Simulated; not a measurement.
# The niobium atom (sextet): density functionals in def2-QZVPP, part 2 of 2


### Step 11. r2SCAN0 (unrestricted)

Input file in.yaml:

```yaml
crystal:
  periodic: [false, false, false]
  atoms:
    - {symbol: Nb, position_ang: [0.000000, 0.000000, 0.000000]}
basis:
  gaussian: {orbitals: "def2-QZVPP.json"}
magnetization: {spin_polarized: true, initial_magnetization: 5}
hamiltonian: {xc: {name: r2SCAN0}}
```

On the command line:

```
dft run in.yaml --threads 1 --pin off --events-out ev --progress --plain --max-ram 2611MiB
```

Output (excerpt; [...] marks lines left out):

```text
Functional definition: r2SCAN0
  name "r2SCAN0"
  cite "Bursch, Neugebauer, Ehlert & Grimme, J. Chem. Phys. 156, 134105 (2022) doi:10.1063/5.0086040"
  cite "Furness, Kaplan, Ning, Perdew & Sun, J. Phys. Chem. Lett. 11, 8208 (2020) doi:10.1021/acs.jpclett.0c02405"
  cite "Furness, Kaplan, Ning, Perdew & Sun, J. Phys. Chem. Lett. 11, 9248 (2020) doi:10.1021/acs.jpclett.0c03077"
  parent r2scan
[...]
442 factors; their error is unknown
[...]
mean field -1546.39711829 eV, -56.8290459116 hartree, gradient 3.7e-6 eV, S^2 8.752258; 6 other end points of the search recorded, 0 dependent functions left out
reference -1546.39713265 eV, -56.8290464393 hartree; 9, 4 occupied and 72, 77 virtual orbitals, 442 factors
Total energy: -1546.39713265 eV, -56.8290464393 hartree
```

It took 16 s on 1 thread of Intel Xeon, shared host.

From the report: ⟨S²⟩ of the determinant 8.752 (pure sextet: 8.75).

### Step 12. BHLYP (unrestricted)

Changes to in.yaml since step 11:

```diff
@@ -7,2 +7,2 @@
 magnetization: {spin_polarized: true, initial_magnetization: 5}
-hamiltonian: {xc: {name: r2SCAN0}}
+hamiltonian: {xc: {name: BHLYP}}
```

Launched as before.

Output (excerpt; [...] marks lines left out):

```text
Functional definition: BHLYP
  name "BHLYP"
  cite "Becke, J. Chem. Phys. 98, 1372 (1993) doi:10.1063/1.464304"
  cite "Becke, Phys. Rev. A 38, 3098 (1988) doi:10.1103/PhysRevA.38.3098"
  cite "Lee, Yang & Parr, Phys. Rev. B 37, 785 (1988) doi:10.1103/PhysRevB.37.785"
[...]
502 factors; their error is unknown
[...]
mean field -1543.76439643 eV, -56.7322951678 hartree, gradient 7.8e-7 eV, S^2 8.751262; 12 other end points of the search recorded, 0 dependent functions left out
reference -1543.76451335 eV, -56.7322994646 hartree; 9, 4 occupied and 72, 77 virtual orbitals, 502 factors
Total energy: -1543.76451335 eV, -56.7322994646 hartree
```

It took 18 s on 1 thread of Intel Xeon, shared host.

From the report: ⟨S²⟩ of the determinant 8.751 (pure sextet: 8.75).

### Step 13. CAM-B3LYP (unrestricted)

Changes to in.yaml since step 12:

```diff
@@ -7,2 +7,2 @@
 magnetization: {spin_polarized: true, initial_magnetization: 5}
-hamiltonian: {xc: {name: BHLYP}}
+hamiltonian: {xc: {name: CAM-B3LYP}}
```

Launched as before.

Output (excerpt; [...] marks lines left out):

```text
Functional definition: CAM-B3LYP
  name "CAM-B3LYP"
  cite "Yanai, Tew & Handy, Chem. Phys. Lett. 393, 51 (2004) doi:10.1016/j.cplett.2004.06.011"
  cite "Iikura, Tsuneda, Yanai & Hirao, J. Chem. Phys. 115, 3540 (2001) doi:10.1063/1.1383587"
  cite "Becke, Phys. Rev. A 38, 3098 (1988) doi:10.1103/PhysRevA.38.3098"
  cite "Lee, Yang & Parr, Phys. Rev. B 37, 785 (1988) doi:10.1103/PhysRevB.37.785"
  cite "Vosko, Wilk & Nusair, Can. J. Phys. 58, 1200 (1980) doi:10.1139/p80-159"
[...]
  # Exact exchange under (alpha + beta erf(omega r))/r, Becke's under what is left of 1/r.
[...]
414 factors; their error is unknown
109 factors; integrals over basis functions are off by at most 8.0e-5 eV
[...]
mean field -1544.88307810 eV, -56.7734059608 hartree, gradient 2.6e-6 eV, S^2 8.750864; 8 other end points of the search recorded, 0 dependent functions left out
reference -1544.88316130 eV, -56.7734090184 hartree; 9, 4 occupied and 72, 77 virtual orbitals, 414 factors
Total energy: -1544.88316130 eV, -56.7734090184 hartree
```

It took 14 s on 1 thread of Intel Xeon, shared host.

From the report: ⟨S²⟩ of the determinant 8.751 (pure sextet: 8.75).

### Step 14. wB97X-V (unrestricted)

Changes to in.yaml since step 13:

```diff
@@ -7,2 +7,2 @@
 magnetization: {spin_polarized: true, initial_magnetization: 5}
-hamiltonian: {xc: {name: CAM-B3LYP}}
+hamiltonian: {xc: {name: wB97X-V}}
```

Same command.

Output (excerpt; [...] marks lines left out):

```text
Functional definition: wB97X-V
  name "wB97X-V"
  cite "Mardirossian & Head-Gordon, Phys. Chem. Chem. Phys. 16, 9904 (2014) doi:10.1039/C3CP54374A"
  cite "Becke, J. Chem. Phys. 107, 8554 (1997) doi:10.1063/1.475007"
  cite "Vydrov & Van Voorhis, J. Chem. Phys. 133, 244103 (2010) doi:10.1063/1.3521275"
[...]
      + integral(e_c_pw_opposite_spin*poly(b97_u_opposite, cos0, cos1)) + vv10(b, c)
405 factors; their error is unknown
95 factors; integrals over basis functions are off by at most 1.3e-4 eV
[...]
mean field -1544.75874461 eV, -56.7688367893 hartree, gradient 6.8e-6 eV, S^2 8.751431; 8 other end points of the search recorded, 0 dependent functions left out
reference -1544.75874691 eV, -56.7688368738 hartree; 9, 4 occupied and 72, 77 virtual orbitals, 405 factors
Total energy: -1544.75874691 eV, -56.7688368738 hartree
```

It took 61 s on 1 thread of Intel Xeon, shared host; peak memory 0.25 GiB.

From the report: ⟨S²⟩ of the determinant 8.751 (pure sextet: 8.75).

### Step 15. wB97M-V (unrestricted)

Changes to in.yaml since step 14:

```diff
@@ -7,2 +7,3 @@
 magnetization: {spin_polarized: true, initial_magnetization: 5}
-hamiltonian: {xc: {name: wB97X-V}}
+hamiltonian: {xc: {name: wB97M-V}}
+output: {orbitals: {seedname: orbitals}}
```

The command is unchanged.

Output (excerpt; [...] marks lines left out):

```text
Functional definition: wB97M-V
  name "wB97M-V"
  cite "Mardirossian & Head-Gordon, J. Chem. Phys. 144, 214110 (2016) doi:10.1063/1.4952647"
  cite "Becke, J. Chem. Phys. 107, 8554 (1997) doi:10.1063/1.475007"
  cite "Vydrov & Van Voorhis, J. Chem. Phys. 133, 244103 (2010) doi:10.1063/1.3521275"
  # Of w^i u^j: cxij and so on, Table III.
[...]
  gx(w, u) = 1 - cx + cx01*u + cx10*w
  gss(w, u) = css00 + css04*u^4 + css10*w + css20*w^2 + css43*w^4*u^3
  gos(w, u) = cos00 + cos10*w + (cos20 + cos21*u)*w^2 + (cos60 + cos61*u)*w^6
[...]
      + integral(e_c_pw_mod_opposite_spin*gos(b97_w_opposite, b97_u_opposite)) + vv10(b, c)
405 factors; their error is unknown
95 factors; integrals over basis functions are off by at most 1.3e-4 eV
[...]
mean field -1543.85253971 eV, -56.7355343736 hartree, gradient 5.6e-6 eV, S^2 8.751651; 8 other end points of the search recorded, 0 dependent functions left out
reference -1543.85257172 eV, -56.7355355499 hartree; 9, 4 occupied and 72, 77 virtual orbitals, 405 factors
Total energy: -1543.85257172 eV, -56.7355355499 hartree
```

Wall time 30 s (1 thread of Intel Xeon, shared host); peak memory 0.28 GiB.

From the report: ⟨S²⟩ of the determinant 8.752 (pure sextet: 8.75).

### Step 16. HSE06 (unrestricted)

Changes to in.yaml since step 15:

```diff
@@ -7,3 +7,2 @@
 magnetization: {spin_polarized: true, initial_magnetization: 5}
-hamiltonian: {xc: {name: wB97M-V}}
-output: {orbitals: {seedname: orbitals}}
+hamiltonian: {xc: {name: HSE06}}
```

Launched as before.

Output (excerpt; [...] marks lines left out):

```text
Functional definition: HSE06
  name "HSE06"
  cite "Heyd, Scuseria & Ernzerhof, J. Chem. Phys. 118, 8207 (2003) doi:10.1063/1.1564060"
  cite "Krukau, Vydrov, Izmaylov & Scuseria, J. Chem. Phys. 125, 224106 (2006) doi:10.1063/1.2404663"
  cite "Heyd & Scuseria, J. Chem. Phys. 120, 7274 (2004) doi:10.1063/1.1668634"
  cite "Ernzerhof & Perdew, J. Chem. Phys. 109, 3313 (1998) doi:10.1063/1.476928"
  cite "Perdew, Burke & Ernzerhof, Phys. Rev. Lett. 77, 3865 (1996) doi:10.1103/PhysRevLett.77.3865"
  parent pbe
[...]
  # The whole range is PBE's own exchange, as in plane waves. The composition of these papers is wPBEh.
[...]
442 factors; their error is unknown
36 factors; integrals over basis functions are off by at most 2.3e-4 eV
[...]
mean field -1546.18501336 eV, -56.8212511993 hartree, gradient 1.6e-6 eV, S^2 8.751261; 8 other end points of the search recorded, 0 dependent functions left out
reference -1546.18504995 eV, -56.8212525440 hartree; 9, 4 occupied and 72, 77 virtual orbitals, 442 factors
Total energy: -1546.18504995 eV, -56.8212525440 hartree
```

Run time: 12 s. Hardware: 1 thread of Intel Xeon, shared host.

From the report: ⟨S²⟩ of the determinant 8.751 (pure sextet: 8.75).

### Step 17. B2PLYP (unrestricted)

Changes to in.yaml since step 16:

```diff
@@ -7,2 +7,3 @@
 magnetization: {spin_polarized: true, initial_magnetization: 5}
-hamiltonian: {xc: {name: HSE06}}
+hamiltonian: {xc: {name: B2PLYP}}
+correlation: {electrons: outside_noble_gas}
```

Same command.

Output (excerpt; [...] marks lines left out):

```text
Functional definition: B2PLYP
  name "B2PLYP"
  cite "Grimme, J. Chem. Phys. 124, 034108 (2006) doi:10.1063/1.2148954"
  cite "Becke, Phys. Rev. A 38, 3098 (1988) doi:10.1103/PhysRevA.38.3098"
  cite "Lee, Yang & Parr, Phys. Rev. B 37, 785 (1988) doi:10.1103/PhysRevB.37.785"
[...]
539 factors; integrals over basis functions are off by at most 1.2e-4 eV
[...]
mean field -1541.12387588 eV, -56.6352578275 hartree, gradient 9.5e-8 eV, S^2 8.751662; 12 other end points of the search recorded, 0 dependent functions left out
4 core orbitals not correlated: weight in the atoms' cores, before any rotation towards them, 1.000 or more for the frozen orbitals, at most 0.000 for the correlated occupied ones
reference -1541.12398590 eV, -56.6352618706 hartree; 5, 0 occupied and 72, 77 virtual orbitals, 539 factors
second order -1.78941822 eV of doubles, -0.00000000 eV of singles
Total energy: -1541.60712882 eV, -56.6530170454 hartree
```

It took 25 s on 1 thread of Intel Xeon, shared host.

From the report: ⟨S²⟩ of the determinant 8.752 (pure sextet: 8.75).

### Step 18. PBE-QIDH (unrestricted)

Changes to in.yaml since step 17:

```diff
@@ -7,3 +7,3 @@
 magnetization: {spin_polarized: true, initial_magnetization: 5}
-hamiltonian: {xc: {name: B2PLYP}}
+hamiltonian: {xc: {name: PBE-QIDH}}
 correlation: {electrons: outside_noble_gas}
```

The command is unchanged.

Output (excerpt; [...] marks lines left out):

```text
Functional definition: PBE-QIDH
  name "PBE-QIDH"
  cite "Brémond, Sancho-García, Pérez-Jiménez & Adamo, J. Chem. Phys. 141, 031101 (2014) doi:10.1063/1.4890314"
  cite "Perdew, Burke & Ernzerhof, Phys. Rev. Lett. 77, 3865 (1996) doi:10.1103/PhysRevLett.77.3865"
[...]
539 factors; integrals over basis functions are off by at most 1.2e-4 eV
[...]
mean field -1541.33939420 eV, -56.6431779795 hartree, gradient 1.4e-7 eV, S^2 8.752995; 12 other end points of the search recorded, 0 dependent functions left out
4 core orbitals not correlated: weight in the atoms' cores, before any rotation towards them, 1.000 or more for the frozen orbitals, at most 0.000 for the correlated occupied ones
reference -1541.33940527 eV, -56.6431783864 hartree; 5, 0 occupied and 72, 77 virtual orbitals, 539 factors
second order -1.65323133 eV of doubles, -0.00000000 eV of singles
Total energy: -1541.89048238 eV, -56.6634300967 hartree
```

Wall time 21 s (1 thread of Intel Xeon, shared host).

From the report: ⟨S²⟩ of the determinant 8.753 (pure sextet: 8.75).

### Step 19. Side by side

```csv
functional,energy (eV),⟨S²⟩,time
SPW92,-1542.3496,8.750,5.5 s
PBE,-1546.7552,8.751,12 s
BLYP,-1545.4168,8.750,15 s
revPBE,-1547.7739,8.751,21 s
r2SCAN,-1547.3226,8.752,34 s
B97M-V,-1546.7141,8.751,65 s
PBE0,-1546.2026,8.751,17 s
B3LYP,-1546.7909,8.751,31 s
r2SCANh,-1546.9490,8.752,30 s
r2SCAN0,-1546.3971,8.752,16 s
BHLYP,-1543.7645,8.751,18 s
CAM-B3LYP,-1544.8832,8.751,14 s
wB97X-V,-1544.7587,8.751,61 s
wB97M-V,-1543.8526,8.752,30 s
HSE06,-1546.1850,8.751,12 s
B2PLYP,-1541.6071,8.752,25 s
PBE-QIDH,-1541.8905,8.753,21 s
```

Orbital levels of the runs that wrote orbitals: PBE HOMO -3.48, LUMO -3.40 eV; PBE0 HOMO -4.57, LUMO -1.90 eV; wB97M-V HOMO -6.62, LUMO 0.11 eV.

### Step 20. Results

The summary covers parts 1 to 2.

```
                quantity                     value
spread of total energies                    6.2 eV
       quickest, slowest  SPW92 5.5 s, B97M-V 65 s
```

**Reading.** Total energies of different functionals can't be ranked; only differences within one functional count. These atomic energies are the zero for atomisation energies at the same level.
